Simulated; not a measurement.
Runs of the program on ThTl3. The structure is cubic, space group Pm-3m (No. 221). Conventional cell: a = 4.748 Å, b = 4.748 Å, c = 4.748 Å, α = 90.00°, β = 90.00°, γ = 90.00°. Around Th (site symmetry m-3m) lie 12 Tl at 3.36 Å. Tl (site symmetry 4/mmm) has 4 Th at 3.36 Å and 8 Tl at 3.36 Å as nearest neighbours.

```tsv
task	level	potentials or basis	spin	U	cell	k mesh	cutoff (eV)	smearing	hubbard projectors	double counting	atoms under strain	other keys	gap on the mesh (eV)	pressure (GPa)
single point	HSE06	built-in PAW	off	-	as given	4 × 4 × 4	420	cold 0.15 eV	-	-	-	-	none	2.4
elastic constants	PBEsol+U	built-in PAW	off	Th f U = 7 eV	as given	4 × 4 × 4	420	cold 0.15 eV	ortho-atomic	amf	relaxed	scf.mixing.algorithm = broyden; scf.mixing.beta = 0.1	none	(a)
density of states	HSE03	built-in PAW earlier set	off	-	atoms moved at random, drawn with an rms of 0.05 Å	4 × 4 × 4	460	fermi-dirac 0.1 eV	-	-	-	-	none	2.8
electron localisation function	B3LYP5+D3(BJ)-ATM	built-in PAW polarizable	off	-	as given	4 × 4 × 4	420	cold 0.01 eV	-	-	-	-	none	1.4
```

Q: Fill in the values left out.

A: (a) 0.1.

Caveats: the magnetic or orbital state may not be the lowest; spin-orbit coupling is left out, which moves the levels of the heavy elements; the PAW data sets come from PBE, with cores solved anew for the run's functional, which leaves a small shift of forces and pressure; the thresholds are loose for stress (some runs); elastic constants of metals need much finer meshes, so these are rough (some runs); U without spin polarisation on a metal has little footing (some runs); the U is typed as a test and isn't derived for this compound (some runs).

A k mesh can miss the band edges, and the runs leave out spin-orbit coupling on Th, Tl.

A gap of «none» marks a metal or a gap under the smearing width.

The runs don't all hold the same shells in valence.

Runs at the PBE level aren't shown here.

Run times: 4 timed runs behind this (inputs of 4 atoms) needed 8.2 s to 2.1 min of wall time each, on 2 threads of Intel Xeon 6975P-C (Granite Rapids). Among them: PBEsol+U elastic-constant run, 8.2 s; HSE06 single point, 24 s. Launch command: `dft run input.yaml --threads 2 --pin off --max-ram 5120MiB --backend cpu --events-out ev --progress --plain --runs-dir out`. This isn't a like-for-like benchmark. The hosts were shared, and the program was a development build.
